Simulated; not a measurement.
# AsH− (doublet): correlated methods under varied settings

Aim: run AsH− (doublet) at one geometry under a spread of methods and options, and see what each costs and gives.

Method: the settings change from run to run; program: unnamed code, Gaussian basis.

25 further runs of the same task are left out: 14 that didn't finish, 11 set aside as unsound or not needed.

## Step 1: The geometry

The geometry is a PBE0/def2-TZVP stationary point (not a proven minimum) of the parent state, kept for this charge and spin. No spin-orbit coupling is included. The filled d shell of As may be among the frozen orbitals whatever the setting's name suggests; the logs give the count.

2 atoms, charge -1, spin multiplicity 2.

Atoms are counted from 1 here; the program's logs count them from 0.

Bond lengths: As1–H2 1.531 Å.

## Step 2: CCSD on UHF/6-31G*

File in.yaml:

```yaml
crystal:
  periodic: [false, false, false]
  atoms:
    - {symbol: As, position_ang: [0.000000, 0.000000, 0.000000]}
    - {symbol: H, position_ang: [0.000000, 0.000000, 1.531400]}
basis:
  gaussian: {orbitals: "6-31G*"}
total_charge: -1
magnetization: {spin_polarized: true, initial_magnetization: 1}
correlation: {method: ccsd, electrons: outside_noble_gas, diis_vectors: 1}
```

Launch:

```console
$ dft run in.yaml --threads 1 --pin off --events-out ev --progress --plain --max-ram 2393MiB
```

Log:

```text
Functional definition: HF
  name "HF"
  cite "Fock, Z. Phys. 61, 126 (1930) doi:10.1007/BF01340294"
  parent pbe
  exchange = exact_x
  correlation = 0
363 factors; integrals over basis functions are off by at most 6.5e-4 eV
mean field evaluation 1: about -60802.0347 eV, gradient 8.8e0 eV
mean field evaluation 2: about -60802.0529 eV, gradient 8.8e0 eV
mean field evaluation 4: about -60802.5793 eV, gradient 1.1e0 eV
mean field evaluation 8: about -60802.5938 eV, gradient 2.3e-4 eV
mean field evaluation 16: about -60802.5635 eV, gradient 1.1e0 eV
mean field evaluation 32: about -60802.5927 eV, gradient 2.4e-1 eV
mean field evaluation 64: about -60802.5939 eV, gradient 1.7e-3 eV
mean field -60802.59385246 eV, -2234.4541105995 hartree, gradient 3.0e-6 eV, S^2 0.758159; 3 other end points of the search recorded, 0 dependent functions left out
14 core orbitals not correlated: weight in the atoms' cores, before any rotation towards them, 1.000 or more for the frozen orbitals, at most 0.000 for the correlated occupied ones
reference -60802.59385246 eV, -2234.4541105995 hartree; 4, 3 occupied and 19, 20 virtual orbitals, 363 factors
second order -2.29901001 eV of doubles, -0.00000000 eV of singles
cycle   1  -2.67416491 eV  change   -3.8e-1 eV  update   4.9e-2
cycle   2  -2.80665896 eV  change   -1.3e-1 eV  update   1.7e-2
cycle   3  -2.81592816 eV  change   -9.3e-3 eV  update   3.9e-3
cycle   4  -2.81611650 eV  change   -1.9e-4 eV  update   1.3e-3
cycle   5  -2.81551202 eV  change    6.0e-4 eV  update   4.6e-4
cycle   6  -2.81515841 eV  change    3.5e-4 eV  update   1.9e-4
cycle   7  -2.81503031 eV  change    1.3e-4 eV  update   7.4e-5
cycle   8  -2.81498432 eV  change    4.6e-5 eV  update   3.2e-5
cycle   9  -2.81497595 eV  change    8.4e-6 eV  update   1.4e-5
cycle  10  -2.81497473 eV  change    1.2e-6 eV  update   6.9e-6
Total energy: -60805.40882719 eV, -2234.5575590129 hartree
```

It took 4.7 s on 1 thread of Intel Xeon at 2.50GHz, shared host.

From the report: ⟨S²⟩ of the determinant 0.758 (pure doublet: 0.75); correlation -2.8150 eV; T1 0.010; largest double amplitude 0.08.

## Step 3: HF/aug-cc-pVDZ

File in.yaml:

```yaml
crystal:
  periodic: [false, false, false]
  atoms:
    - {symbol: As, position_ang: [0.000000, 0.000000, 0.000000]}
    - {symbol: H, position_ang: [0.000000, 0.000000, 1.531400]}
basis:
  gaussian: {orbitals: aug-cc-pVDZ}
total_charge: -1
magnetization: {spin_polarized: true, initial_magnetization: 1}
hamiltonian: {xc: hf}
output: {forces: true, orbitals: {seedname: orbitals}}
```

The command is unchanged.

Log, shortened:

```text
Functional definition: HF
  name "HF"
  cite "Fock, Z. Phys. 61, 126 (1930) doi:10.1007/BF01340294"
  parent pbe
[...]
509 factors; integrals over basis functions are off by at most 1.1e-3 eV
[...]
mean field -60810.20488263 eV, -2234.7338107992 hartree, gradient 1.7e-5 eV, S^2 0.765383; 2 other end points of the search recorded, 0 dependent functions left out
[...]
reference -60810.20488263 eV, -2234.7338107992 hartree; 18, 17 occupied and 27, 28 virtual orbitals, 509 factors
Total energy: -60810.20488263 eV, -2234.7338107992 hartree
Atom 0 at     0.000000     0.000000     0.000000 Å, force     0.000000     0.000000    -0.102300 eV/Å
Atom 1 at     0.000000     0.000000     1.531400 Å, force    -0.000000    -0.000000     0.102300 eV/Å
Dipole moment:     0.000000     0.000000     0.010745 e Å
```

It took 13 s on 1 thread of Intel Xeon at 2.50GHz, shared host.

From the report: ⟨S²⟩ of the determinant 0.765 (pure doublet: 0.75).

## Step 4: MRCISD+Q(5,4)/aug-cc-pVDZ

File in.yaml:

```yaml
crystal:
  periodic: [false, false, false]
  atoms:
    - {symbol: As, position_ang: [0.000000, 0.000000, 0.000000]}
    - {symbol: H, position_ang: [0.000000, 0.000000, 1.531400]}
basis:
  gaussian: {orbitals: aug-cc-pVDZ}
total_charge: -1
magnetization: {spin_polarized: false, initial_magnetization: 1}
correlation: {method: fic_mrcisd_q, electrons: outside_noble_gas, active_space: {window: {electrons: 5, orbitals: 4}}}
```

The command is unchanged.

Log, shortened:

```text
Functional definition: HF
  name "HF"
  cite "Fock, Z. Phys. 61, 126 (1930) doi:10.1007/BF01340294"
  parent pbe
[...]
509 factors; integrals over basis functions are off by at most 1.1e-3 eV
[...]
mean field -60810.10833172 eV, -2234.7302626188 hartree, gradient 2.2e-6 eV, S^2 0.750000; 2 other end points of the search recorded, 0 dependent functions left out
reference -60810.10833172 eV, -2234.7302626188 hartree; 18, 17 occupied and 27, 28 virtual orbitals, 509 factors
state -60810.57521471 eV, -2234.7474202522 hartree
contracted CI cycle   1: correlation 0.00000000 eV, 0.0000000000 hartree, residual 1.17e1 eV
contracted CI cycle   2: correlation -2.85092710 eV, -0.1047696386 hartree, residual 2.22e0 eV
contracted CI cycle   3: correlation -2.95403557 eV, -0.1085588050 hartree, residual 5.47e-1 eV
contracted CI cycle   4: correlation -2.96082773 eV, -0.1088084123 hartree, residual 1.81e-1 eV
contracted CI cycle   5: correlation -2.96164371 eV, -0.1088383987 hartree, residual 7.01e-2 eV
contracted CI cycle   6: correlation -2.96178491 eV, -0.1088435880 hartree, residual 3.12e-2 eV
contracted CI cycle   7: correlation -2.96181089 eV, -0.1088445427 hartree, residual 1.18e-2 eV
contracted CI cycle   8: correlation -2.96181436 eV, -0.1088446702 hartree, residual 3.70e-3 eV
contracted CI cycle   9: correlation -2.96181470 eV, -0.1088446826 hartree, residual 1.13e-3 eV
contracted CI cycle  10: correlation -2.96181473 eV, -0.1088446838 hartree, residual 3.45e-4 eV
state -60810.57521471 eV, -2234.7474202522 hartree; corrected -60813.77332994 eV, -2234.8649488193 hartree
Total energy: -60813.77332994 eV, -2234.8649488193 hartree
```

Run time: 11 s. Hardware: 1 thread of Intel Xeon at 2.50GHz, shared host.

From the report: 12 determinants; active occupations 2.00, 1.97, 1.00, 0.03.

## Step 5: MP2 on UHF/cc-pVTZ-DK

File in.yaml:

```yaml
crystal:
  periodic: [false, false, false]
  atoms:
    - {symbol: As, position_ang: [0.000000, 0.000000, 0.000000]}
    - {symbol: H, position_ang: [0.000000, 0.000000, 1.531400]}
basis:
  gaussian: {orbitals: cc-pVTZ-DK, point_charges: [{charge: -0.50, position_ang: [4.615, -0.080, 0.144]}]}
total_charge: -1
magnetization: {spin_polarized: true, initial_magnetization: 1}
correlation: {method: mp2, electrons: valence}
output: {forces: true}
```

The command is unchanged.

Log, shortened:

```text
Functional definition: HF
  name "HF"
  cite "Fock, Z. Phys. 61, 126 (1930) doi:10.1007/BF01340294"
  parent pbe
[...]
360 factors; integrals over basis functions are off by at most 7.4e-4 eV
[...]
mean field -61484.96829202 eV, -2259.5309087234 hartree, gradient 1.4e-6 eV, S^2 0.761389; 4 other end points of the search recorded, 0 dependent functions left out
9 core orbitals not correlated: weight in the atoms' cores, before any rotation towards them, 1.000 or more for the frozen orbitals, at most 0.000 for the correlated occupied ones
reference -61484.96829202 eV, -2259.5309087234 hartree; 9, 8 occupied and 39, 40 virtual orbitals, 360 factors
second order -5.39085450 eV of doubles, -0.00000000 eV of singles
[...]
Total energy: -61490.35914652 eV, -2259.7290189723 hartree
Relativity: scalar
Atom 0 at     0.000000     0.000000     0.000000 Å, force    -0.287126     0.004977     0.132133 eV/Å
Atom 1 at     0.000000     0.000000     1.531400 Å, force    -0.008018     0.000139    -0.138682 eV/Å
Dipole moment:     0.095572    -0.001657    -0.037246 e Å
```

Run time: 9 s. Hardware: 1 thread of Intel Xeon at 2.50GHz, shared host.

From the report: ⟨S²⟩ of the determinant 0.761 (pure doublet: 0.75).

## Step 6: BCCD on UHF/aug-cc-pVDZ

File in.yaml:

```yaml
crystal:
  periodic: [false, false, false]
  atoms:
    - {symbol: As, position_ang: [0.000000, 0.000000, 0.000000]}
    - {symbol: H, position_ang: [0.000000, 0.000000, 1.531400]}
basis:
  gaussian: {orbitals: aug-cc-pVDZ}
total_charge: -1
magnetization: {spin_polarized: true, initial_magnetization: 1}
hamiltonian: {pseudopotentials: {relativity: none}}
correlation: {method: bccd, electrons: valence}
scf: {lower_state_search: full}
```

The command is unchanged.

Log, shortened:

```text
Functional definition: HF
  name "HF"
  cite "Fock, Z. Phys. 61, 126 (1930) doi:10.1007/BF01340294"
  parent pbe
[...]
509 factors; integrals over basis functions are off by at most 1.1e-3 eV
[...]
mean field -60810.20488263 eV, -2234.7338107992 hartree, gradient 1.7e-6 eV, S^2 0.765383; 19 other end points of the search recorded, 0 dependent functions left out
determinant -60810.20488263 eV, -2234.7338107992 hartree, with singles and doubles -60814.14189302 eV, -2234.8784932627 hartree
determinant -60809.06867523 eV, -2234.6920559476 hartree, with singles and doubles -60812.46064128 eV, -2234.8167084007 hartree
determinant -60808.64074662 eV, -2234.6763298613 hartree, with singles and doubles -60812.09906283 eV, -2234.8034206376 hartree
determinant -60807.86551204 eV, -2234.6478405157 hartree, with singles and doubles -60811.23490162 eV, -2234.7716632991 hartree
determinant -60807.42985304 eV, -2234.6318303428 hartree, with singles and doubles -60810.79979608 eV, -2234.7556734654 hartree
determinant -60807.25323684 eV, -2234.6253398171 hartree, with singles and doubles -60811.15875303 eV, -2234.7688648898 hartree
determinant -60807.22076967 eV, -2234.6241466708 hartree, with singles and doubles -60810.52226493 eV, -2234.7454743838 hartree
determinant -60806.84445141 eV, -2234.6103172298 hartree, with singles and doubles -60810.61857500 eV, -2234.7490137135 hartree
9 core orbitals not correlated: weight in the atoms' cores, before any rotation towards them, 1.000 or more for the frozen orbitals, at most 0.000 for the correlated occupied ones
reference -60810.20488263 eV, -2234.7338107992 hartree; 9, 8 occupied and 27, 28 virtual orbitals, 509 factors
second order -3.40823411 eV of doubles, -0.00000000 eV of singles
cycle   1  -3.93146408 eV  change    5.5e-3 eV  update   3.3e-3
[...]
cycle   7  -3.93131770 eV  change   -1.7e-6 eV  update   1.4e-5
Total energy: -60814.13620033 eV, -2234.8782840601 hartree
```

Wall time 47 s (1 thread of Intel Xeon at 2.50GHz, shared host).

From the report: ⟨S²⟩ of the determinant 0.765 (pure doublet: 0.75); correlation -3.9313 eV; largest double amplitude 0.07.

## Step 7: CCSDT on UHF/aug-cc-pVDZ

Edit in.yaml of step 6 so:

```diff
@@ -9,4 +9,3 @@
 magnetization: {spin_polarized: true, initial_magnetization: 1}
-hamiltonian: {pseudopotentials: {relativity: none}}
-correlation: {method: bccd, electrons: valence}
-scf: {lower_state_search: full}
+correlation: {method: ccsdt, electrons: outside_noble_gas}
+output: {forces: true}
```

Same command.

Log, shortened:

```text
Functional definition: HF
  name "HF"
  cite "Fock, Z. Phys. 61, 126 (1930) doi:10.1007/BF01340294"
  parent pbe
[...]
762 factors; integrals over basis functions are off by at most 2.0e-7 eV
[...]
mean field -60810.20490495 eV, -2234.7338116196 hartree, gradient 1.1e-6 eV, S^2 0.765383; 16 other end points of the search recorded, 0 dependent functions left out
determinant -60810.20490495 eV, -2234.7338116196 hartree, with singles and doubles -60813.64718139 eV, -2234.8603129455 hartree
determinant -60809.06869787 eV, -2234.6920567795 hartree, with singles and doubles -60811.97235591 eV, -2234.7987642444 hartree
determinant -60808.64076932 eV, -2234.6763306955 hartree, with singles and doubles -60811.61397512 eV, -2234.7855939934 hartree
determinant -60807.86553552 eV, -2234.6478413786 hartree, with singles and doubles -60810.74906528 eV, -2234.7538091430 hartree
[...]
determinant -60807.22079388 eV, -2234.6241475605 hartree, with singles and doubles -60810.03158458 eV, -2234.7274422133 hartree
determinant -60806.84447496 eV, -2234.6103180954 hartree, with singles and doubles -60810.13129019 eV, -2234.7311063270 hartree
14 core orbitals not correlated: weight in the atoms' cores, before any rotation towards them, 1.000 or more for the frozen orbitals, at most 0.000 for the correlated occupied ones
reference -60810.20490495 eV, -2234.7338116196 hartree; 4, 3 occupied and 27, 28 virtual orbitals, 762 factors
second order -2.87605674 eV of doubles, -0.00000000 eV of singles
cycle   1  -3.29084469 eV  change   -4.1e-1 eV  update   6.4e-2
[...]
cycle  16  -3.57520261 eV  change   -1.7e-7 eV  update   5.1e-7
[...]
Total energy: -60813.78010756 eV, -2234.8651978920 hartree
Atom 0 at     0.000000     0.000000     0.000000 Å, force    -0.000000    -0.000000    -0.441764 eV/Å
Atom 1 at     0.000000     0.000000     1.531400 Å, force     0.000000    -0.000000     0.441764 eV/Å
Dipole moment:    -0.000000     0.000000    -0.015806 e Å
```

Run time: 92 s. Hardware: 1 thread of Intel Xeon at 2.50GHz, shared host; peak memory 0.32 GiB.

From the report: ⟨S²⟩ of the determinant 0.765 (pure doublet: 0.75); correlation -3.5752 eV; T1 0.015; largest double amplitude 0.08.

## Step 8: All runs side by side

Where basis and cores are those of an earlier UCCSDT(Q)/aug-cc-pVDZ run (-60813.7864 eV), and the state is the same kind, the miss against it is given.

```
                                        level         correlated  functions  energy (eV)  from UCCSDT(Q) (meV)   time
                           CCSD on UHF/6-31G*  outside noble gas         37  -60805.4088                        4.7 s
                               HF/aug-cc-pVDZ                            45  -60810.2049                3581.5   13 s
                    MRCISD+Q(5,4)/aug-cc-pVDZ  outside noble gas         45  -60813.7733                  13.1   11 s
MP2 on UHF/cc-pVTZ-DK (beside a point charge)            valence         57  -61490.3591                          9 s
                      BCCD on UHF/aug-cc-pVDZ            valence         45  -60814.1362                         47 s
                     CCSDT on UHF/aug-cc-pVDZ  outside noble gas         45  -60813.7801                   6.3   92 s
```

## Step 9: What came out

| quantity | value |
| --- | --- |
| runs | 6 |
| quickest | CCSD on UHF/6-31G*, 4.7 s |
| slowest | CCSDT on UHF/aug-cc-pVDZ, 92 s |

**Reading.** Total energies in different bases, with other cores or another treatment of relativity can't be set against each other. CCSDT on UHF/aug-cc-pVDZ took 20 times as long as CCSD on UHF/6-31G*; the jobs differ in more than the method. Among the correlated runs with a miss given, it spans +6 to +13 meV. Hartree-Fock, CASSCF and CASCI lack dynamic correlation by design.
